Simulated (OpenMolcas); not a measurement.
# Os²⁺ among point charges: CASSCF and CASPT2 levels and susceptibility

How does a field of 6 point charges split the states of Os²⁺, and what χT follows?

The numbers are computed with OpenMolcas 26.06 (state-averaged CASSCF and CASPT2, spin-orbit coupling by RASSI with atomic mean-field integrals), except any that are marked as measured or tabulated.

## 1. The atom as given

```
Species                           : Os²⁺ (osmium, Z = 76, 74 electrons)
Basis                             : ANO-RCC-VDZP [7s6p4d2f1g], 68 functions
Scalar Hamiltonian                : DKH2, point nucleus
Inactive shells                   : 1s 2s 2p 3s 3p 3d 4s 4p 4d 4f 5s 5p
Active space                      : 6 electrons in 5 orbitals (5d)
Some configurations of this space : 5d⁶
Orbitals                          : optimised for each spin and parity, averaged over all roots
```

Outer shells as boxes (Hund's rule):

5d6
```
5d [↑↓][↑ ][↑ ][↑ ][↑ ]
```

The ion sits among 6 point charges of -1.5 e arranged as a trigonal antiprism (D3d), 2.15 Å from the ion, with a polar angle of 52.6° against the regular 54.74°.

The work runs as a chain of OpenMolcas steps in one folder; each step below is one input file. Labels, J, g values, rates, χT and fits are worked out afterwards by a script from the matrices that RASSI stores. The input lists half of the charges; inversion (Group=XYZ) makes the rest.

## 2. GATEWAY and SEWARD: basis and integrals

File a.inp:

```
&GATEWAY
Coord
1

Os 0.0 0.0 0.0
Basis=ANO-RCC-VDZP
Group=XYZ
NoMove
AngMom=0.0 0.0 0.0
AMFI
XField
3 Angstrom 0
0.000000 1.706764 1.307462 -1.500000
1.478101 -0.853382 1.307462 -1.500000
1.478101 0.853382 -1.307462 -1.500000
&SEWARD
```

The run is started by

```bash
OMP_NUM_THREADS=1 MOLCAS_MEM=1689 MOLCAS_PROJECT=a pymolcas a.inp > a.log
```

The program printed:

```text
Basis set label: OS.ANO-RCC...7S6P4D2F1G.

      Electronic valence basis set:
      ------------------
      Associated Effective Charge  76.000000 au
      Associated Actual Charge     76.000000 au
      Nuclear Model: Point charge

      Shell  nPrim  nBasis  Cartesian Spherical Contaminant
         s      24       7        X
         p      21       6        X
         d      15       4                 X
         f      11       2                 X
         g       4       1                 X
                  Relativistic Douglas-Kroll-Hess integrals:
                    - DKH order of Hamiltonian: 2
                    - DKH order of Properties : 0
                  Atomic mean-field integrals
```

## 3. Reference wave functions, quintets of even parity, 5 roots

File a.inp:

```
&RASSCF
FileOrb=start.orb
Symmetry=1
Spin=5
nActEl=6 0 0
Inactive=15 19
Ras2=5 0
CIRoot=5 5 1
SDav=5
CIMx=300
Iter=120 100
PrWF=0.3
OrbListing=Nothing
MaxOrb=0
>>> COPY $Project.JobIph JOB001
```

start.orb holds the contracted functions of the basis, ordered by shell, or the orbitals of the step before.

The program printed, cut to the lines that bear on the results:

```text
[...]
      Number of active orbitals                  5
[...]
      Spin quantum number                      2.0
[...]
      Active orbitals                            5   0
[...]
      Number of CSFs                             5
      Number of root(s) required                 5
[...]
      Convergence after 13 iterations
[...]
      Natural orbitals and occupation numbers for root  1
      sym 1:   1.000000   1.000000   1.000000   1.000000   2.000000
      Natural orbitals and occupation numbers for root  2
      sym 1:   2.000000   1.000000   1.000000   1.000000   1.000000
      Natural orbitals and occupation numbers for root  3
      sym 1:   1.000000   1.000000   2.000000   1.000000   1.000000
::    RASSCF root number  1 Total energy: -17241.22085630
::    RASSCF root number  2 Total energy: -17241.22085630
::    RASSCF root number  3 Total energy: -17241.21727289
::    RASSCF root number  4 Total energy: -17241.16869927
::    RASSCF root number  5 Total energy: -17241.16869927
```

## 4. Reference wave functions, triplets of even parity, 45 roots

File a.inp:

```
&RASSCF
FileOrb=start.orb
Symmetry=1
Spin=3
nActEl=6 0 0
Inactive=15 19
Ras2=5 0
CIRoot=45 45 1
SDav=45
CIMx=300
Iter=120 100
PrWF=0.3
OrbListing=Nothing
MaxOrb=0
>>> COPY $Project.JobIph JOB002
```

The program printed, cut to the lines that bear on the results:

```text
[...]
      Number of active orbitals                  5
[...]
      Spin quantum number                      1.0
[...]
      Active orbitals                            5   0
[...]
      Number of CSFs                            45
      Number of root(s) required                45
[...]
      Convergence after 13 iterations
[...]
      Natural orbitals and occupation numbers for root  1
      sym 1:   0.537106   0.537111   1.492189   1.492185   1.941409
      Natural orbitals and occupation numbers for root  2
      sym 1:   0.291687   0.774104   1.717538   1.954526   1.262145
      Natural orbitals and occupation numbers for root  3
      sym 1:   0.772046   0.294134   1.955488   1.259272   1.719061
::    RASSCF root number  1 Total energy: -17241.18324719
::    RASSCF root number  2 Total energy: -17241.18316397
::    RASSCF root number  3 Total energy: -17241.18316397
[...]
::    RASSCF root number 27 Total energy: -17241.09192845
::    RASSCF root number 28 Total energy: -17241.08277013
::    RASSCF root number 29 Total energy: -17241.08208180
::    RASSCF root number 30 Total energy: -17241.08208180
```

## 5. Reference wave functions, singlets of even parity, 50 roots

File a.inp:

```
&RASSCF
FileOrb=start.orb
Symmetry=1
Spin=1
nActEl=6 0 0
Inactive=15 19
Ras2=5 0
CIRoot=50 50 1
SDav=50
CIMx=300
Iter=120 100
PrWF=0.3
OrbListing=Nothing
MaxOrb=0
>>> COPY $Project.JobIph JOB003
```

The program printed, cut to the lines that bear on the results:

```text
[...]
      Number of active orbitals                  5
[...]
      Spin quantum number                      0.0
[...]
      Active orbitals                            5   0
[...]
      Number of CSFs                            50
      Number of root(s) required                50
[...]
      Convergence after 11 iterations
[...]
      Natural orbitals and occupation numbers for root  1
      sym 1:   0.051825   1.966259   1.965046   0.051825   1.965046
      Natural orbitals and occupation numbers for root  2
      sym 1:   0.276583   1.237673   1.974134   0.771260   1.740350
      Natural orbitals and occupation numbers for root  3
      sym 1:   0.276720   1.237858   1.975115   0.771195   1.739113
::    RASSCF root number  1 Total energy: -17241.18674544
::    RASSCF root number  2 Total energy: -17241.15175046
::    RASSCF root number  3 Total energy: -17241.15175045
[...]
::    RASSCF root number 27 Total energy: -17241.04320299
::    RASSCF root number 28 Total energy: -17241.04094985
::    RASSCF root number 29 Total energy: -17241.04094985
::    RASSCF root number 30 Total energy: -17241.03307903
```

## 6. State interaction with spin-orbit coupling

File a.inp:

```
&RASSI
NrOfJobIphs=3 5 45 50
1 2 3 4 5
1 2 3 4 5 6 7 8 9 10 11 12 13 14 15 16 17 18 19 20 21 22 23 24 25 26 27
28 29 30 31 32 33 34 35 36 37 38 39 40 41 42 43 44 45
1 2 3 4 5 6 7 8 9 10 11 12 13 14 15 16 17 18 19 20 21 22 23 24 25 26 27
28 29 30 31 32 33 34 35 36 37 38 39 40 41 42 43 44 45 46 47 48 49 50
IphNames
JOB001
JOB002
JOB003
EJob
SpinOrbit
DIPRint=1.0
SOCoupling=1000.0
Subsets=2
Property=9
'ANGMOM' 1 'ANGMOM' 2 'ANGMOM' 3 'MLTPL  1' 1 'MLTPL  1' 2 'MLTPL  1' 3
'AMFI' 1 'AMFI' 2 'AMFI' 3
SOProperty=3
'ANGMOM' 1 'ANGMOM' 2 'ANGMOM' 3
```

The program printed, cut to the lines that bear on the results:

```text
SPIN-FREE ENERGIES:
  (Shifted by EMIN (a.u.) =     -17241.2208562957)
 SF State       Relative EMIN(au)   Rel lowest level(eV)    D:o, cm**(-1)      L_eff
     1             0.0000000000        0.0000000000              0.0000         2.0
     2             0.0000000006        0.0000000171              0.0001         2.0
     3             0.0035834094        0.0975095362            786.4674         2.0
    51             0.0341108538        0.9282036192           7486.4671         4.7
     6             0.0376091045        1.0233958698           8254.2444         3.8
     7             0.0376923219        1.0256603292           8272.5084         3.8
     8             0.0376923219        1.0256603292           8272.5084         3.8
     4             0.0521570220        1.4192648703          11447.1432         2.0
     5             0.0521570229        1.4192648952          11447.1434         2.0
     9             0.0524930538        1.4284087622          11520.8936         4.2
[...]
Eigenvalues of complex Hamiltonian:
   -----------------------------------
  (Shifted by EMIN (a.u.) =     -17241.2208562957)
 SO State       Relative EMIN(au)   Rel lowest level(eV)    D:o, cm**(-1)     J-value
     1            -0.0225576900        0.0000000000              0.0000         2.7
     2            -0.0223691232        0.0051311637             41.3856         1.8
     3            -0.0223691232        0.0051311649             41.3856         1.8
     4            -0.0195076367        0.0829961785            669.4093         2.6
     5            -0.0194422564        0.0847752660            683.7586         3.2
     6            -0.0194422560        0.0847752788            683.7587         3.2
     7            -0.0181480254        0.1199930879            967.8095         3.6
     8            -0.0169593776        0.1523378402           1228.6875         3.4
     9            -0.0169593774        0.1523378467           1228.6876         3.4
    10            -0.0077254806        0.4036049793           3255.2937         2.0
    11            -0.0058766170        0.4539151215           3661.0724         2.3
[...]
```

These steps took 24 s in all on 1 thread of Arm Neoverse V2, shared host.

Spin-free states, with their symmetry labels:

```csv
state,degeneracy,E (cm-1),free-ion L (%)
5E,2,0,D (100)
5A1,1,786,D (100)
1A1,1,7486,G (52)
3A2,1,8254,H (48)
3E,2,8273,H (48)
5E,2,11447,D (100)
3A1,1,11521,H (50)
3E,2,11943,H (39)
1E,2,15167,I (62)
1A2,1,15453,I (57)
3A2,1,15760,H (68)
3E,2,17054,H (68)
3E,2,17597,G (53)
3A1,1,18769,G (68)
3E,2,19128,G (46)
3A2,1,19189,P (48)
3E,2,19987,G (46)
1A1,1,21273,I (73)
1E,2,21963,I (79)
3A1,1,23022,F (51)
3E,2,23243,F (54)
1E,2,24896,G (61)
3A2,1,24988,F (98)
1E,2,25709,G (34)
```

With spin-orbit coupling:

| E (cm-1) | Degeneracy | Label | 2S+1 | g |
| --- | --- | --- | --- | --- |
| 0.0 | 1 | A1 | 5 |  |
| 41.4 | 2 | E | 5 | 0.00 0.00 10.38 |
| 669.4 | 1 | A2 | 5 |  |
| 683.8 | 2 | E | 5 | 0.00 0.00 3.15 |
| 967.8 | 1 | A1 | 5 |  |
| 1229 | 2 | E | 5 | 0.00 0.00 0.81 |
| 3255 | 1 | A1 | 5 |  |
| 3661 | 2 | E | 5 | 0.00 0.00 0.80 |
| 4049 | 1 | A2 | 5 |  |
| 4284 | 2 | E | 5 | 0.00 0.00 4.42 |
| 7472 | 1 | A1 | 1 |  |
| 10193 | 2 | E | 3 | 0.00 0.00 0.31 |
| 10927 | 1 | A2 | 3 |  |
| 11261 | 2 | E | 3 | 0.00 0.00 0.69 |
| 11280 | 1 | A1 | 3 |  |
| 11480 | 2 | E | 3 | 0.00 0.00 1.18 |
| 12850 | 2 | E | 3 | 0.00 0.00 0.55 |
| 13847 | 1 | A1 | 5 |  |
| 14089 | 1 | A2 | 5 |  |
| 14317 | 2 | E | 5 | 0.00 0.00 2.08 |
| 14472 | 1 | A1 | 5 |  |
| 14507 | 1 | A2 | 5 |  |
| 14511 | 2 | E | 3 | 0.00 0.00 1.21 |
| 15406 | 2 | E | 3 | 0.00 0.00 1.50 |

The table of states holds 24 of 67 computed; the rest, higher up, is left out. Principal g values are given for doublets only; a zero marks a field direction without first-order Zeeman splitting.

Powder χT (cm³ K/mol): 0.04 at 2 K, 0.09 at 5 K, 0.20 at 10 K, 0.63 at 20 K, 1.76 at 50 K, 2.41 at 100 K, 2.73 at 150 K, 2.96 at 200 K, 3.14 at 250 K, 3.29 at 300 K.

Orbitals of the lowest block (energies include the constant potential of the surroundings):

```csv
shell,space,energy (hartree),mean occupation,⟨r²⟩ (bohr²)
1s,inactive,-2722.2168,2.000,0.000402
2s,inactive,-478.4933,2.000,0.00656
2p,inactive,-418.3197,6.000,0.00546
3s,inactive,-112.5427,2.000,0.0428
3p,inactive,-94.4440,6.000,0.0435
3d,inactive,-73.2917,10.000,0.0364
4s,inactive,-23.7724,2.000,0.211
4p,inactive,-17.6962,6.000,0.239
4d,inactive,-9.8228,10.000,0.277
4f,inactive,-1.0573,14.000,0.372
5s,inactive,-2.4061,2.000,1.18
5p,inactive,-0.7435,6.000,1.56
5d,RAS2,,6.000,3.59
```

(Part 1 of 2 ends here.)
